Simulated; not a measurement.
**AlGaHCl (singlet): one geometry, many settings at a displaced geometry (v1)**

What do other methods and options give for AlGaHCl (singlet) at this geometry, and how long do they take?

Method: the settings change from run to run; program: unnamed code, Gaussian basis.

13 further runs of the same task are left out: 9 that didn't finish, 4 set aside as unsound or not needed.

**1. The system**

The geometry is a PBE0/def2-TZVP stationary point (not a proven minimum) with its atoms shifted at random (size 0.040 Å). No spin-orbit coupling is included. The filled d shell of Ga may be among the frozen orbitals whatever the setting's name suggests; the logs give the count.

4 atoms, charge 0, spin multiplicity 1.

Atoms are counted from 1 here; the program's logs count them from 0.

Bond lengths: Al1–Ga2 2.697 Å, Al1–H4 1.780 Å, Ga2–Cl3 2.247 Å. Angles: Ga2–Al1–H4 49.5°, Al1–Ga2–Cl3 146.2°.

As a file:

```
Al   -0.0117    0.3232    2.6385
Ga   -0.0125   -0.3470    0.0263
Cl    0.0354    0.3982   -2.0933
H    -0.0673    1.3467    1.1833
```

**2. CISD/6-31G***

File in.yaml:

```yaml
crystal:
  periodic: [false, false, false]
  atoms:
    - {symbol: Al, position_ang: [-0.011690, 0.323238, 2.638506]}
    - {symbol: Ga, position_ang: [-0.012524, -0.347032, 0.026259]}
    - {symbol: Cl, position_ang: [0.035440, 0.398196, -2.093323]}
    - {symbol: H, position_ang: [-0.067336, 1.346669, 1.183340]}
basis:
  gaussian: {orbitals: "6-31G*"}
correlation: {active_space: {ras: {orbitals: [12, 0, 44], electrons: 24, max_holes: 2, max_particles: 2}, fixed_orbitals: true}}
```

Launch:

```
dft run in.yaml --threads 1 --pin off --events-out ev --progress --plain --max-ram 2393MiB
```

What it wrote:

```text
Functional definition: HF
  name "HF"
  cite "Fock, Z. Phys. 61, 126 (1930) doi:10.1007/BF01340294"
  parent pbe
  exchange = exact_x
  correlation = 0
672 factors; integrals over basis functions are off by at most 7.2e-4 eV
mean field evaluation 1: about -71427.4914 eV, gradient 1.5e1 eV
mean field evaluation 2: about -71427.5160 eV, gradient 1.5e1 eV
mean field evaluation 4: about -71428.6349 eV, gradient 1.6e0 eV
mean field evaluation 8: about -71428.6635 eV, gradient 1.3e-3 eV
mean field -71428.66348028 eV, -2624.9549668133 hartree, gradient 4.2e-6 eV, S^2 0.000000; 0 other end points of the search recorded, 0 dependent functions left out
reference -71428.66348028 eV, -2624.9549668133 hartree; 31, 31 occupied and 44, 44 virtual orbitals, 672 factors
state -71438.94387970 eV, -2625.3327645236 hartree
Total energy: -71438.94387970 eV, -2625.3327645236 hartree
```

Run time: 22 s. Hardware: 1 thread of Arm Neoverse V1, shared host; peak memory 0.3 GiB.

From the report: 404,713 determinants.

**3. HF/cc-pVDZ**

in.yaml: that of step 2 with these lines changed.

```diff
@@ -8,3 +8,6 @@
 basis:
-  gaussian: {orbitals: "6-31G*"}
-correlation: {active_space: {ras: {orbitals: [12, 0, 44], electrons: 24, max_holes: 2, max_particles: 2}, fixed_orbitals: true}}
+  gaussian: {orbitals: cc-pVDZ}
+magnetization: {spin_polarized: false}
+hamiltonian: {xc: hf}
+scf: {lower_state_search: full}
+output: {forces: true, orbitals: {seedname: orbitals}}
```

Same command.

What it wrote, shortened:

```text
Functional definition: HF
  name "HF"
  cite "Fock, Z. Phys. 61, 126 (1930) doi:10.1007/BF01340294"
  parent pbe
[...]
742 factors; integrals over basis functions are off by at most 1.2e-3 eV
[...]
mean field -71436.48400598 eV, -2625.2423658318 hartree, gradient 2.7e-5 eV, S^2 0.000000; 0 other end points of the search recorded, 0 dependent functions left out
[...]
reference -71436.48400598 eV, -2625.2423658318 hartree; 31, 31 occupied and 37, 37 virtual orbitals, 742 factors
Total energy: -71436.48400598 eV, -2625.2423658318 hartree
Atom 0 at    -0.011690     0.323238     2.638506 Å, force    -0.010272     0.181199     0.316480 eV/Å
Atom 1 at    -0.012524    -0.347032     0.026259 Å, force     0.017410    -0.110510    -0.810129 eV/Å
Atom 2 at     0.035440     0.398196    -2.093323 Å, force    -0.013848    -0.095984     0.360760 eV/Å
Atom 3 at    -0.067336     1.346669     1.183340 Å, force     0.006710     0.025294     0.132889 eV/Å
Dipole moment:    -0.019835    -0.101040     0.589539 e Å
```

Wall time 1.5 s (1 thread of Arm Neoverse V1, shared host).

**4. BCCD(T) on RHF/cc-pVDZ**

in.yaml: that of step 3 with these lines changed.

```diff
@@ -8,6 +8,5 @@
 basis:
-  gaussian: {orbitals: cc-pVDZ}
+  gaussian: {orbitals: cc-pVDZ, fitting: {mean_field: def2-universal-jkfit}}
 magnetization: {spin_polarized: false}
-hamiltonian: {xc: hf}
-scf: {lower_state_search: full}
-output: {forces: true, orbitals: {seedname: orbitals}}
+hamiltonian: {pseudopotentials: {relativity: none}}
+correlation: {method: bccd_t, electrons: valence}
```

Same command.

What it wrote, shortened:

```text
Functional definition: HF
  name "HF"
  cite "Fock, Z. Phys. 61, 126 (1930) doi:10.1007/BF01340294"
  parent pbe
[...]
540 factors; integrals over basis functions are off by at most 4.3e-1 eV
[...]
mean field -71436.48174967 eV, -2625.2422829138 hartree, gradient 1.3e-6 eV, S^2 0.000000; 0 other end points of the search recorded, 0 dependent functions left out; unrestricted orbitals would lower it
[...]
19 core orbitals not correlated: weight in the atoms' cores, before any rotation towards them, 1.000 or more for the frozen orbitals, at most 0.000 for the correlated occupied ones
reference -71436.48174967 eV, -2625.2422829138 hartree; 12, 12 occupied and 37, 37 virtual orbitals, 540 factors
second order -7.07005129 eV of doubles, -0.00000000 eV of singles
cycle   1  -7.80249956 eV  change   -7.3e-1 eV  update   9.5e-2
[...]
cycle  10  -8.15076002 eV  change    1.5e-5 eV  update   2.2e-5
perturbative correction -0.28025159 eV, -0.0102990561 hartree
Total energy: -71444.91276128 eV, -2625.5521168758 hartree
```

It took 2.2 s on 1 thread of Arm Neoverse V1, shared host.

From the report: correlation -8.4310 eV; largest double amplitude 0.08.

**5. CCSD(T) on UHF/cc-pVDZ**

File in.yaml:

```yaml
crystal:
  periodic: [false, false, false]
  atoms:
    - {symbol: Al, position_ang: [-0.011690, 0.323238, 2.638506]}
    - {symbol: Ga, position_ang: [-0.012524, -0.347032, 0.026259]}
    - {symbol: Cl, position_ang: [0.035440, 0.398196, -2.093323]}
    - {symbol: H, position_ang: [-0.067336, 1.346669, 1.183340]}
basis:
  gaussian: {orbitals: cc-pVDZ, point_charges: [{charge: 1.00, position_ang: [3.548, -0.285, 0.848]}]}
magnetization: {spin_polarized: true, initial_magnetization: 0}
correlation: {method: ccsd_t, electrons: valence, diis_vectors: 1}
```

The command is unchanged.

What it wrote, shortened:

```text
Functional definition: HF
  name "HF"
  cite "Fock, Z. Phys. 61, 126 (1930) doi:10.1007/BF01340294"
  parent pbe
[...]
742 factors; integrals over basis functions are off by at most 1.2e-3 eV
[...]
mean field -71436.35617924 eV, -2625.2376682856 hartree, gradient 1.8e-6 eV, S^2 0.321333; 9 other end points of the search recorded, 0 dependent functions left out
determinant -71436.35617924 eV, -2625.2376682856 hartree, with singles and doubles -71444.50425692 eV, -2625.5371046176 hartree
determinant -71434.80577565 eV, -2625.1806920047 hartree, with singles and doubles -71442.70114144 eV, -2625.4708413458 hartree
determinant -71436.31242442 eV, -2625.2360603258 hartree, with singles and doubles -71444.54403004 eV, -2625.5385662527 hartree
determinant -71436.35617924 eV, -2625.2376682856 hartree, with singles and doubles -71444.53587443 eV, -2625.5382665396 hartree
determinant -71436.31242442 eV, -2625.2360603258 hartree, with singles and doubles -71444.54383868 eV, -2625.5385592203 hartree
19 core orbitals not correlated: weight in the atoms' cores, before any rotation towards them, 1.000 or more for the frozen orbitals, at most 0.000 for the correlated occupied ones
reference -71436.31242442 eV, -2625.2360603258 hartree; 12, 12 occupied and 37, 37 virtual orbitals, 742 factors
second order -7.13532035 eV of doubles, -0.00000000 eV of singles
cycle   1  -8.23141623 eV  change   -2.0e-6 eV  update   2.4e-6
perturbative correction -0.27678024 eV, -0.0101714861 hartree
Total energy: -71444.82062089 eV, -2625.5487307791 hartree
```

Run time: 33 s. Hardware: 1 thread of Arm Neoverse V1, shared host.

From the report: ⟨S²⟩ of the determinant 0.000 (pure singlet: 0.00); correlation -8.5082 eV; T1 0.014; largest double amplitude 0.07.

**6. All runs side by side**

```csv
level,correlated,functions,energy (eV),time
CISD/6-31G*,valence,75,-71438.9439,22 s
HF/cc-pVDZ,,68,-71436.4840,1.5 s
BCCD(T) on RHF/cc-pVDZ,valence,68,-71444.9128,2.2 s
CCSD(T) on UHF/cc-pVDZ (beside a point charge),valence,68,-71444.8206,33 s
```

**7. What came out**

| quantity | value |
| --- | --- |
| runs | 4 |
| quickest | HF/cc-pVDZ, 1.5 s |
| slowest | CCSD(T) on UHF/cc-pVDZ (beside a point charge), 33 s |

**Reading.** Total energies in different bases, with other cores or another treatment of relativity can't be set against each other. CCSD(T) on UHF/cc-pVDZ (beside a point charge) took 21 times as long as HF/cc-pVDZ; the jobs differ in more than the method.
